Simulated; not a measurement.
**BGeH (singlet): correlated methods under varied settings at a displaced geometry (v2)**

What do other methods and options give for BGeH (singlet) at this geometry, and how long do they take?

Method: the settings change from run to run; program: unnamed code, Gaussian basis.

19 further runs of the same task are left out: 9 that didn't finish, 10 set aside as unsound or not needed.

### Step 1. The system

The geometry is a PBE0/def2-TZVP stationary point (not a proven minimum) with its atoms shifted at random (size 0.100 Å). No spin-orbit coupling is included. The filled d shell of Ge may be among the frozen orbitals whatever the setting's name suggests; the logs give the count.

3 atoms, charge 0, spin multiplicity 1.

Atoms are counted from 1 here; the program's logs count them from 0.

Bond lengths: Ge1–B2 1.958 Å, B2–H3 1.199 Å. Angles: Ge1–B2–H3 171.3°.

### Step 2. HF/cc-pVDZ

File in.yaml:

```yaml
crystal:
  periodic: [false, false, false]
  atoms:
    - {symbol: Ge, position_ang: [0.084376, 0.005225, 1.699487]}
    - {symbol: B, position_ang: [-0.080498, 0.013599, -0.251729]}
    - {symbol: H, position_ang: [-0.003878, -0.018825, -1.447758]}
basis:
  gaussian: {orbitals: cc-pVDZ}
magnetization: {spin_polarized: false}
hamiltonian: {xc: hf}
accuracy: high
output: {forces: true, orbitals: {seedname: orbitals}}
```

Command:

```
> dft run in.yaml --threads 1 --pin off --events-out ev --progress --plain --max-ram 2393MiB
```

Standard output:

```text
Functional definition: HF
  name "HF"
  cite "Fock, Z. Phys. 61, 126 (1930) doi:10.1007/BF01340294"
  parent pbe
  exchange = exact_x
  correlation = 0
879 factors; integrals over basis functions are off by at most 4.5e-9 eV
mean field evaluation 1: about -57156.2069 eV, gradient 9.0e0 eV
mean field evaluation 2: about -57156.2238 eV, gradient 9.0e0 eV
mean field evaluation 4: about -57156.7765 eV, gradient 8.8e-1 eV
mean field evaluation 8: about -57156.7822 eV, gradient 2.6e-3 eV
mean field evaluation 16: about -57156.7820 eV, gradient 2.6e-1 eV
mean field evaluation 32: about -57156.7823 eV, gradient 4.1e-4 eV
mean field evaluation 64: about -57156.7823 eV, gradient 1.6e-4 eV
mean field evaluation 96: about -57156.7822 eV, gradient 7.7e-5 eV
mean field -57156.78232013 eV, -2100.4730080061 hartree, gradient 2.2e-8 eV, S^2 0.000000; 2 other end points of the search recorded, 0 dependent functions left out
the calculation of the forces begins
reference -57156.78232013 eV, -2100.4730080061 hartree; 19, 19 occupied and 27, 27 virtual orbitals, 879 factors
Total energy: -57156.78232013 eV, -2100.4730080061 hartree
Atom 0 at     0.084376     0.005225     1.699487 Å, force    -0.113325     0.023383    -0.042026 eV/Å
Atom 1 at    -0.080498     0.013599    -0.251729 Å, force     0.310649    -0.068955    -0.242651 eV/Å
Atom 2 at    -0.003878    -0.018825    -1.447758 Å, force    -0.197324     0.045571     0.284677 eV/Å
Dipole moment:     0.021957    -0.007001    -0.173917 e Å
```

Wall time 8 s (1 thread of AMD EPYC, shared host).

### Step 3. BCCD on RHF/6-31G*

in.yaml: that of step 2 with these lines changed.

```diff
@@ -7,6 +7,5 @@
 basis:
-  gaussian: {orbitals: cc-pVDZ}
+  gaussian: {orbitals: "6-31G*"}
 magnetization: {spin_polarized: false}
-hamiltonian: {xc: hf}
-accuracy: high
-output: {forces: true, orbitals: {seedname: orbitals}}
+hamiltonian: {pseudopotentials: {relativity: none}}
+correlation: {method: bccd, electrons: all}
```

The command is unchanged.

Standard output, cut to the lines that bear on the results:

```text
Functional definition: HF
  name "HF"
  cite "Fock, Z. Phys. 61, 126 (1930) doi:10.1007/BF01340294"
  parent pbe
[...]
481 factors; integrals over basis functions are off by at most 6.7e-4 eV
[...]
mean field -57149.73514889 eV, -2100.2140292398 hartree, gradient 5.9e-10 eV, S^2 0.000000; 7 other end points of the search recorded, 0 dependent functions left out; unrestricted orbitals would lower it
[...]
determinant -57149.73514889 eV, -2100.2140292398 hartree, with singles and doubles -57159.99008868 eV, -2100.5908913261 hartree
determinant -57149.73482819 eV, -2100.2140174543 hartree, with singles and doubles -57159.99005310 eV, -2100.5908900187 hartree
determinant -57149.73514889 eV, -2100.2140292398 hartree, with singles and doubles -57159.98973829 eV, -2100.5908784495 hartree
determinant -57149.73482819 eV, -2100.2140174543 hartree, with singles and doubles -57159.98969345 eV, -2100.5908768015 hartree
reference -57149.73514889 eV, -2100.2140292398 hartree; 19, 19 occupied and 33, 33 virtual orbitals, 481 factors
second order -10.11047108 eV of doubles, -0.00000000 eV of singles
cycle   1  -10.22897836 eV  change    2.6e-2 eV  update   1.3e-2
[...]
cycle   8  -10.22060406 eV  change   -1.6e-6 eV  update   2.4e-5
Total energy: -57159.95575295 eV, -2100.5896295112 hartree
```

Run time: 19 s. Hardware: 1 thread of AMD EPYC, shared host.

From the report: correlation -10.2206 eV; largest double amplitude 0.17.

### Step 4. CCSD/6-31G

File in.yaml:

```yaml
crystal:
  periodic: [false, false, false]
  atoms:
    - {symbol: Ge, position_ang: [0.084376, 0.005225, 1.699487]}
    - {symbol: B, position_ang: [-0.080498, 0.013599, -0.251729]}
    - {symbol: H, position_ang: [-0.003878, -0.018825, -1.447758]}
basis:
  gaussian: {orbitals: 6-31G, point_charges: [{charge: -0.50, position_ang: [2.681, -0.384, -0.553]}]}
magnetization: {spin_polarized: false}
hamiltonian: {xc: {name: r2SCAN}}
correlation: {method: ccsd, electrons: outside_noble_gas}
```

The command is unchanged.

Standard output, cut to the lines that bear on the results:

```text
Functional definition: r2SCAN
  name "r2SCAN"
  cite "Furness, Kaplan, Ning, Perdew & Sun, J. Phys. Chem. Lett. 11, 8208 (2020) doi:10.1021/acs.jpclett.0c02405"
  cite "Furness, Kaplan, Ning, Perdew & Sun, J. Phys. Chem. Lett. 11, 9248 (2020) doi:10.1021/acs.jpclett.0c03077"
  parent r2scan
[...]
408 factors; integrals over basis functions are off by at most 3.9e-4 eV
[...]
mean field -57196.18310363 eV, -2101.9209600930 hartree, gradient 3.6e-6 eV, S^2 0.000000; 4 other end points of the search recorded, 0 dependent functions left out; unrestricted orbitals would lower it
15 core orbitals not correlated: weight in the atoms' cores, before any rotation towards them, 0.998 or more for the frozen orbitals, at most 0.000 for the correlated occupied ones
reference -57148.23303887 eV, -2100.1588277150 hartree; 4, 4 occupied and 21, 21 virtual orbitals, 408 factors
second order -2.54283925 eV of doubles, -0.15126710 eV of singles
cycle   1  -3.02129299 eV  change   -3.3e-1 eV  update   7.4e-2
[...]
cycle  13  -3.27482924 eV  change    9.1e-6 eV  update   8.2e-6
Total energy: -57151.50786811 eV, -2100.2791754697 hartree
```

It took 4 s on 1 thread of AMD EPYC, shared host.

From the report: correlation -3.2748 eV; T1 0.015; largest double amplitude 0.19. The orbitals are Kohn-Sham ones, so correlation energy and T1 don't compare with those on Hartree-Fock orbitals.

### Step 5. BCCD(T)/def2-mTZVP

File in.yaml:

```yaml
crystal:
  periodic: [false, false, false]
  atoms:
    - {symbol: Ge, position_ang: [0.084376, 0.005225, 1.699487]}
    - {symbol: B, position_ang: [-0.080498, 0.013599, -0.251729]}
    - {symbol: H, position_ang: [-0.003878, -0.018825, -1.447758]}
basis:
  gaussian: {orbitals: def2-mTZVP}
magnetization: {spin_polarized: false}
hamiltonian: {xc: {name: B3LYP}}
correlation: {method: bccd_t, electrons: outside_noble_gas}
accuracy: high
scf: {lower_state_search: off}
```

Launched as before.

Standard output, cut to the lines that bear on the results:

```text
Functional definition: B3LYP
  name "B3LYP"
  cite "Stephens, Devlin, Chabalowski & Frisch, J. Phys. Chem. 98, 11623 (1994) doi:10.1021/j100096a001"
  cite "Becke, Phys. Rev. A 38, 3098 (1988) doi:10.1103/PhysRevA.38.3098"
  cite "Lee, Yang & Parr, Phys. Rev. B 37, 785 (1988) doi:10.1103/PhysRevB.37.785"
  cite "Vosko, Wilk & Nusair, Can. J. Phys. 58, 1200 (1980) doi:10.1139/p80-159"
[...]
964 factors; integrals over basis functions are off by at most 4.6e-9 eV
[...]
mean field -57208.40933559 eV, -2102.3702658302 hartree, gradient 2.7e-8 eV, S^2 0.000000; 0 other end points of the search recorded, 0 dependent functions left out
15 core orbitals not correlated: weight in the atoms' cores, before any rotation towards them, 0.999 or more for the frozen orbitals, at most 0.000 for the correlated occupied ones
reference -57157.07312810 eV, -2100.4836950022 hartree; 4, 4 occupied and 39, 39 virtual orbitals, 964 factors
second order -3.87471223 eV of doubles, -0.22477757 eV of singles
cycle   1  -4.44236201 eV  change   -3.5e-1 eV  update   8.1e-2
[...]
cycle  34  -4.74301884 eV  change  -9.3e-11 eV  update  5.0e-10
perturbative correction -0.21554970 eV, -0.0079213053 hartree
Total energy: -57162.03169665 eV, -2100.6659190351 hartree
Checks for a lower state left out: stability, starts, cluster_reference, orbital_swaps, neighbouring_geometries, increment
```

Run time: 11 s. Hardware: 1 thread of AMD EPYC, shared host.

From the report: correlation -4.9586 eV; largest double amplitude 0.16.

### Step 6. MRCISD+Q(2,3)/cc-pVDZ

File in.yaml:

```yaml
crystal:
  periodic: [false, false, false]
  atoms:
    - {symbol: Ge, position_ang: [0.084376, 0.005225, 1.699487]}
    - {symbol: B, position_ang: [-0.080498, 0.013599, -0.251729]}
    - {symbol: H, position_ang: [-0.003878, -0.018825, -1.447758]}
basis:
  gaussian: {orbitals: cc-pVDZ}
hamiltonian: {pseudopotentials: {relativity: scalar}}
correlation: {method: fic_mrcisd_q, electrons: outside_noble_gas, active_space: {window: {electrons: 2, orbitals: 3}}}
accuracy: high
```

Launched as before.

Standard output, cut to the lines that bear on the results:

```text
Functional definition: HF
  name "HF"
  cite "Fock, Z. Phys. 61, 126 (1930) doi:10.1007/BF01340294"
  parent pbe
[...]
881 factors; integrals over basis functions are off by at most 4.5e-9 eV
[...]
mean field -57622.73690069 eV, -2117.5965230064 hartree, gradient 2.4e-8 eV, S^2 0.000000; 6 other end points of the search recorded, 0 dependent functions left out; unrestricted orbitals would lower it
reference -57622.73690069 eV, -2117.5965230064 hartree; 19, 19 occupied and 27, 27 virtual orbitals, 881 factors
state -57623.46855819 eV, -2117.6234109236 hartree
contracted CI cycle   1: correlation 0.00000000 eV, 0.0000000000 hartree, residual 1.35e1 eV
contracted CI cycle   2: correlation -3.73582351 eV, -0.1372889817 hartree, residual 2.25e0 eV
contracted CI cycle   3: correlation -3.86357811 eV, -0.1419838768 hartree, residual 6.79e-1 eV
[...]
contracted CI cycle  11: correlation -3.83841153 eV, -0.1410590220 hartree, residual 2.49e-3 eV
contracted CI cycle  12: correlation -3.83841171 eV, -0.1410590287 hartree, residual 1.07e-3 eV
contracted CI cycle  13: correlation -3.83841175 eV, -0.1410590300 hartree, residual 4.53e-4 eV
contracted CI cycle  14: correlation -3.83841176 eV, -0.1410590303 hartree, residual 2.08e-4 eV
contracted CI cycle  15: correlation -3.83841176 eV, -0.1410590303 hartree, residual 1.06e-4 eV
contracted CI cycle  16: correlation -3.83841176 eV, -0.1410590304 hartree, residual 4.53e-5 eV
contracted CI cycle  17: correlation -3.83841176 eV, -0.1410590304 hartree, residual 1.60e-5 eV
contracted CI cycle  18: correlation -3.83841176 eV, -0.1410590304 hartree, residual 5.52e-6 eV
state -57623.41434606 eV, -2117.6214186646 hartree; corrected -57627.65739208 eV, -2117.7773477297 hartree
state -57623.46855819 eV, -2117.6234109236 hartree; corrected -57627.74249602 eV, -2117.7804752421 hartree
[...]
Total energy: -57627.74249602 eV, -2117.7804752421 hartree
Relativity: scalar
```

Run time: 30 s. Hardware: 1 thread of AMD EPYC, shared host.

From the report: 5 determinants; active occupations 1.65, 0.25, 0.10.

### Step 7. MRCISD+Q(4,3)/cc-pVDZ

File in.yaml:

```yaml
crystal:
  periodic: [false, false, false]
  atoms:
    - {symbol: Ge, position_ang: [0.084376, 0.005225, 1.699487]}
    - {symbol: B, position_ang: [-0.080498, 0.013599, -0.251729]}
    - {symbol: H, position_ang: [-0.003878, -0.018825, -1.447758]}
basis:
  gaussian: {orbitals: cc-pVDZ, fitting: {mean_field: def2-universal-jkfit}}
correlation: {method: fic_mrcisd_q, electrons: outside_noble_gas, active_space: {window: {electrons: 4, orbitals: 3}}}
```

Same command.

Standard output, cut to the lines that bear on the results:

```text
Functional definition: HF
  name "HF"
  cite "Fock, Z. Phys. 61, 126 (1930) doi:10.1007/BF01340294"
  parent pbe
[...]
359 factors; integrals over basis functions are off by at most 2.5e-1 eV
[...]
mean field -57156.78124151 eV, -2100.4729683676 hartree, gradient 1.5e-6 eV, S^2 0.000000; 6 other end points of the search recorded, 0 dependent functions left out; unrestricted orbitals would lower it
reference -57156.78124151 eV, -2100.4729683676 hartree; 19, 19 occupied and 27, 27 virtual orbitals, 359 factors
state -57157.44773411 eV, -2100.4974615189 hartree
contracted CI cycle   1: correlation 0.00000000 eV, 0.0000000000 hartree, residual 1.34e1 eV
contracted CI cycle   2: correlation -3.67198769 eV, -0.1349430587 hartree, residual 2.46e0 eV
contracted CI cycle   3: correlation -3.82627815 eV, -0.1406131285 hartree, residual 8.02e-1 eV
contracted CI cycle   4: correlation -3.84520462 eV, -0.1413086634 hartree, residual 3.39e-1 eV
contracted CI cycle   5: correlation -3.84918554 eV, -0.1414549594 hartree, residual 1.84e-1 eV
contracted CI cycle   6: correlation -3.85053923 eV, -0.1415047069 hartree, residual 1.16e-1 eV
contracted CI cycle   7: correlation -3.85103523 eV, -0.1415229344 hartree, residual 6.37e-2 eV
contracted CI cycle   8: correlation -3.85119455 eV, -0.1415287893 hartree, residual 3.80e-2 eV
contracted CI cycle   9: correlation -3.85125744 eV, -0.1415311003 hartree, residual 2.55e-2 eV
contracted CI cycle  10: correlation -3.85128032 eV, -0.1415319414 hartree, residual 1.37e-2 eV
contracted CI cycle  11: correlation -3.85128587 eV, -0.1415321453 hartree, residual 6.33e-3 eV
contracted CI cycle  12: correlation -3.85128701 eV, -0.1415321872 hartree, residual 2.75e-3 eV
contracted CI cycle  13: correlation -3.85128722 eV, -0.1415321947 hartree, residual 1.12e-3 eV
state -57157.44773411 eV, -2100.4974615189 hartree; corrected -57161.70383120 eV, -2100.6538702022 hartree
Total energy: -57161.70383120 eV, -2100.6538702022 hartree
```

Run time: 7 s. Hardware: 1 thread of AMD EPYC, shared host.

From the report: 9 determinants; active occupations 1.99, 1.88, 0.12.

### Step 8. HF/cc-pVDZ

File in.yaml:

```yaml
crystal:
  periodic: [false, false, false]
  atoms:
    - {symbol: Ge, position_ang: [0.084376, 0.005225, 1.699487]}
    - {symbol: B, position_ang: [-0.080498, 0.013599, -0.251729]}
    - {symbol: H, position_ang: [-0.003878, -0.018825, -1.447758]}
basis:
  gaussian: {orbitals: cc-pVDZ}
magnetization: {spin_polarized: false}
hamiltonian: {xc: hf}
output: {forces: true, orbitals: {seedname: orbitals}}
```

The command is unchanged.

Standard output, cut to the lines that bear on the results:

```text
Functional definition: HF
  name "HF"
  cite "Fock, Z. Phys. 61, 126 (1930) doi:10.1007/BF01340294"
  parent pbe
[...]
506 factors; integrals over basis functions are off by at most 9.4e-4 eV
[...]
mean field -57156.78228830 eV, -2100.4730068363 hartree, gradient 3.1e-10 eV, S^2 0.000000; 2 other end points of the search recorded, 0 dependent functions left out
[...]
reference -57156.78228830 eV, -2100.4730068363 hartree; 19, 19 occupied and 27, 27 virtual orbitals, 506 factors
Total energy: -57156.78228830 eV, -2100.4730068363 hartree
Atom 0 at     0.084376     0.005225     1.699487 Å, force    -0.113318     0.023383    -0.041957 eV/Å
Atom 1 at    -0.080498     0.013599    -0.251729 Å, force     0.310639    -0.068954    -0.242717 eV/Å
Atom 2 at    -0.003878    -0.018825    -1.447758 Å, force    -0.197321     0.045571     0.284674 eV/Å
Dipole moment:     0.021957    -0.007001    -0.173919 e Å
```

It took 4.2 s on 1 thread of AMD EPYC, shared host.

### Step 9. MP2 on RHF/cc-pVDZ

in.yaml: that of step 8 with these lines changed.

```diff
@@ -9,3 +9,3 @@
 magnetization: {spin_polarized: false}
-hamiltonian: {xc: hf}
-output: {forces: true, orbitals: {seedname: orbitals}}
+correlation: {method: mp2, electrons: outside_noble_gas}
+output: {forces: true}
```

Same command.

Standard output, cut to the lines that bear on the results:

```text
Functional definition: HF
  name "HF"
  cite "Fock, Z. Phys. 61, 126 (1930) doi:10.1007/BF01340294"
  parent pbe
[...]
506 factors; integrals over basis functions are off by at most 9.4e-4 eV
[...]
mean field -57156.78228830 eV, -2100.4730068363 hartree, gradient 2.9e-10 eV, S^2 0.000000; 7 other end points of the search recorded, 0 dependent functions left out; unrestricted orbitals would lower it
15 core orbitals not correlated: weight in the atoms' cores, before any rotation towards them, 1.000 or more for the frozen orbitals, at most 0.000 for the correlated occupied ones
reference -57156.78228830 eV, -2100.4730068363 hartree; 4, 4 occupied and 27, 27 virtual orbitals, 506 factors
second order -3.74524997 eV of doubles, -0.00000000 eV of singles
[...]
Total energy: -57160.52753826 eV, -2100.6106422340 hartree
Atom 0 at     0.084376     0.005225     1.699487 Å, force    -0.037910     0.016251     0.607122 eV/Å
Atom 1 at    -0.080498     0.013599    -0.251729 Å, force     0.183438    -0.047009    -0.606928 eV/Å
Atom 2 at    -0.003878    -0.018825    -1.447758 Å, force    -0.145528     0.030758    -0.000194 eV/Å
Dipole moment:     0.026752    -0.007121    -0.108046 e Å
```

Wall time 7 s (1 thread of AMD EPYC, shared host).

### Step 10. HF/def2-SVP

File in.yaml:

```yaml
crystal:
  periodic: [false, false, false]
  atoms:
    - {symbol: Ge, position_ang: [0.084376, 0.005225, 1.699487]}
    - {symbol: B, position_ang: [-0.080498, 0.013599, -0.251729]}
    - {symbol: H, position_ang: [-0.003878, -0.018825, -1.447758]}
basis:
  gaussian: {orbitals: def2-SVP}
magnetization: {spin_polarized: true, initial_magnetization: 0}
hamiltonian: {xc: hf}
output: {orbitals: {seedname: orbitals}}
```

Same command.

Standard output, cut to the lines that bear on the results:

```text
Functional definition: HF
  name "HF"
  cite "Fock, Z. Phys. 61, 126 (1930) doi:10.1007/BF01340294"
  parent pbe
[...]
511 factors; integrals over basis functions are off by at most 1.0e-3 eV
[...]
mean field -57150.68091793 eV, -2100.2487856112 hartree, gradient 1.0e-5 eV, S^2 1.011969; 11 other end points of the search recorded, 0 dependent functions left out
reference -57150.68091793 eV, -2100.2487856112 hartree; 19, 19 occupied and 32, 32 virtual orbitals, 511 factors
Total energy: -57150.68091793 eV, -2100.2487856112 hartree
```

Run time: 14 s. Hardware: 1 thread of AMD EPYC, shared host.

From the report: ⟨S²⟩ of the determinant 1.012 (pure singlet: 0.00). The determinant is far from a pure spin state, so its energy mixes those of several spin states (harmless only where they are near-degenerate, as at dissociation).

### Step 11. All runs side by side

| level | correlated | functions | energy (eV) | time |
| --- | --- | --- | --- | --- |
| HF/cc-pVDZ |  | 46 | -57156.7823 | 8 s |
| BCCD on RHF/6-31G* | all | 52 | -57159.9558 | 19 s |
| CCSD/6-31G (beside a point charge, on r2SCAN orbitals) | outside noble gas | 40 | -57151.5079 | 4 s |
| BCCD(T)/def2-mTZVP (on B3LYP orbitals) | outside noble gas | 58 | -57162.0317 | 11 s |
| MRCISD+Q(2,3)/cc-pVDZ (relativity set) | outside noble gas | 46 | -57627.7425 | 30 s |
| MRCISD+Q(4,3)/cc-pVDZ | outside noble gas | 46 | -57161.7038 | 7 s |
| HF/cc-pVDZ |  | 46 | -57156.7823 | 4.2 s |
| MP2 on RHF/cc-pVDZ | outside noble gas | 46 | -57160.5275 | 7 s |
| HF/def2-SVP |  | 51 | -57150.6809 | 14 s |

### Step 12. Summary of results

```
quantity                                                        value
    runs                                                            9
quickest  CCSD/6-31G (beside a point charge, on r2SCAN orbitals), 4 s
 slowest                 MRCISD+Q(2,3)/cc-pVDZ (relativity set), 30 s
```

**Reading.** Total energies in different bases, with other cores or another treatment of relativity can't be set against each other. MRCISD+Q(2,3)/cc-pVDZ (relativity set) took 7 times as long as CCSD/6-31G (beside a point charge, on r2SCAN orbitals); the jobs differ in more than the method.
